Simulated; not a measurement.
## Molecular dynamics of LiScI3

The input (input.yaml):

```yaml
accuracy: low
crystal:
  lattice:
    - [-3.804204, -6.589075, 0.0]
    - [11.412612, -6.589075, 0.0]
    - [0.0, 0.0, 6.814419]
  atoms:
    - { symbol: Li, position: [0.5, 0.5, 0.5] }
    - { symbol: Li, position: [0.5, 0.5, 0.0] }
    - { symbol: Sc, position: [0.0, 0.6666667, 0.0] }
    - { symbol: Sc, position: [0.0, 0.6666667, 0.5] }
    - { symbol: I, position: [0.329138, 0.664992, 0.75] }
    - { symbol: I, position: [0.832919, 0.502935, 0.75] }
    - { symbol: I, position: [0.837943, 0.832073, 0.75] }
    - { symbol: I, position: [0.670862, 0.664992, 0.25] }
    - { symbol: I, position: [0.167081, 0.502935, 0.25] }
    - { symbol: I, position: [0.162057, 0.832073, 0.25] }
    - { symbol: Li, position: [0.0, 0.0, 0.5] }
    - { symbol: Li, position: [0.0, 0.0, 0.0] }
    - { symbol: Sc, position: [0.5, 0.1666667, 0.0] }
    - { symbol: Sc, position: [0.5, 0.1666667, 0.5] }
    - { symbol: I, position: [0.829138, 0.164992, 0.75] }
    - { symbol: I, position: [0.332919, 0.002935, 0.75] }
    - { symbol: I, position: [0.337943, 0.332073, 0.75] }
    - { symbol: I, position: [0.170862, 0.164992, 0.25] }
    - { symbol: I, position: [0.667081, 0.002935, 0.25] }
    - { symbol: I, position: [0.662057, 0.332073, 0.25] }
basis:
  ecutwfc: 420.0
kpoints:
  mp_grid: { grid: [2, 1, 2] }
hamiltonian:
  xc: pbesol
scf:
  occupations: { method: fermi_dirac, width: 0.17 }
  lower_state_search: "off"
md:
  timestep: 1
  n_steps: 300
  ensemble: nvt_nose_hoover
  temperature: 2000.0
  initial_velocities: maxwell_boltzmann
  seed: 630929
  nose_hoover: { tau: 200.0, chain_length: 3 }
```

Run as:

```bash
$ dft run input.yaml --threads 4 --pin off --max-ram 10240MiB --backend cpu --events-out ev --progress --plain --runs-dir out
```

It starts from an unrelaxed structure (largest force component 0.36 eV/Å).

Output, in part (step lines):

```
md step     0: t =     0.00 fs  T =  2000.0 K  F+E_penalty+E_count = -98467.53413153 eV  E_kin = 4.911880 eV  conserved = -98462.62225157 eV  (9 SCF iters)
md step     1: t =     1.00 fs  T =  2001.1 K  F+E_penalty+E_count = -98467.53686310 eV  E_kin = 4.914613 eV  conserved = -98462.62224967 eV  (7 SCF iters)
md step     2: t =     2.00 fs  T =  2000.9 K  F+E_penalty+E_count = -98467.53626728 eV  E_kin = 4.914019 eV  conserved = -98462.62224859 eV  (8 SCF iters)
md step     3: t =     3.00 fs  T =  1999.3 K  F+E_penalty+E_count = -98467.53235525 eV  E_kin = 4.910106 eV  conserved = -98462.62224880 eV  (8 SCF iters)
md step     4: t =     4.00 fs  T =  1996.3 K  F+E_penalty+E_count = -98467.52513111 eV  E_kin = 4.902881 eV  conserved = -98462.62224980 eV  (8 SCF iters)
md step     5: t =     5.00 fs  T =  1992.0 K  F+E_penalty+E_count = -98467.51459228 eV  E_kin = 4.892341 eV  conserved = -98462.62225123 eV  (2 SCF iters)
md step     6: t =     6.00 fs  T =  1986.4 K  F+E_penalty+E_count = -98467.50073028 eV  E_kin = 4.878478 eV  conserved = -98462.62225302 eV  (4 SCF iters)
md step     7: t =     7.00 fs  T =  1979.4 K  F+E_penalty+E_count = -98467.48353168 eV  E_kin = 4.861281 eV  conserved = -98462.62225540 eV  (3 SCF iters)
[... lines left out ...]
md step   300: t =   300.00 fs  T =  1650.1 K  F+E_penalty+E_count = -98465.10985089 eV  E_kin = 4.052528 eV  conserved = -98462.62203916 eV  (8 SCF iters)
```

The steps, from the saved trajectory:

| time (fs) | T (K) | potential energy less start (eV) | conserved less start (meV/atom) |
| --- | --- | --- | --- |
| 0 | 2000 | 0.000 | 0.00 |
| 10 | 1950 | 0.122 | 0.00 |
| 20 | 1763 | 0.582 | 0.00 |
| 30 | 1474 | 1.297 | 0.01 |
| 40 | 1211 | 1.949 | 0.02 |
| 50 | 1083 | 2.273 | 0.02 |
| 60 | 1063 | 2.340 | 0.01 |
| 70 | 1063 | 2.364 | 0.01 |
| 80 | 1025 | 2.485 | 0.01 |
| 90 | 942 | 2.723 | 0.01 |
| 100 | 825 | 3.048 | 0.01 |
| 110 | 707 | 3.375 | 0.01 |
| 120 | 632 | 3.598 | 0.01 |
| 130 | 600 | 3.717 | 0.01 |
| 140 | 593 | 3.780 | 0.01 |
| 150 | 612 | 3.782 | 0.01 |
| 160 | 663 | 3.715 | 0.01 |
| 170 | 749 | 3.569 | 0.02 |
| 180 | 886 | 3.310 | 0.01 |
| 190 | 1007 | 3.103 | 0.00 |
| 200 | 1027 | 3.147 | 0.02 |
| 210 | 1093 | 3.073 | 0.02 |
| 220 | 1208 | 2.883 | 0.01 |
| 230 | 1272 | 2.816 | 0.01 |
| 240 | 1327 | 2.765 | 0.01 |
| 250 | 1391 | 2.690 | 0.01 |
| 260 | 1424 | 2.689 | 0.01 |
| 270 | 1470 | 2.649 | 0.02 |
| 280 | 1579 | 2.455 | 0.01 |
| 290 | 1665 | 2.316 | 0.00 |
| 300 | 1650 | 2.424 | 0.01 |

All steps were run. The conserved energy stayed within 0.023 meV per atom of its start (net change 0.011 meV per atom), so the integration is sound. The mean temperature of the second half is 40 % below the set value. A run of 0.3 ps of so small a system gives no equilibrium averages. Limits of this set-up: coarse k mesh, low accuracy level.

Mean squared displacements from the first frame to the last, about the centre of mass: Li 0.47 Å², Sc 0.14 Å², I 0.24 Å².

Last frame:

```xyz
20
Lattice="-3.8042 -6.5891 0.0000 11.4126 -6.5891 0.0000 0.0000 0.0000 6.8144" Properties=species:S:1:pos:R:3
Li 3.972 -5.724 2.956
Li 3.962 -6.989 0.075
Sc 7.799 -4.684 -0.011
Sc 7.441 -4.402 3.243
I 6.431 -6.886 4.638
I 2.531 -9.053 4.943
I 6.535 -11.167 4.974
I 5.077 -9.407 1.406
I 5.179 -4.672 1.032
I 9.171 -6.695 2.039
Li 0.468 0.413 3.627
Li -0.460 -0.069 0.255
Sc 0.209 -4.181 0.313
Sc -0.069 -3.952 3.370
I -1.093 -6.308 5.179
I -1.448 -2.208 5.334
I 2.216 -4.006 5.243
I 1.151 -1.926 2.082
I -2.790 -4.160 1.950
I 1.201 -6.160 2.024
```

The run took 8.9 min on 4 threads of AMD EPYC 9R45 96-Core Processor (Zen 5) (shared host), peak memory 2.5 GiB.
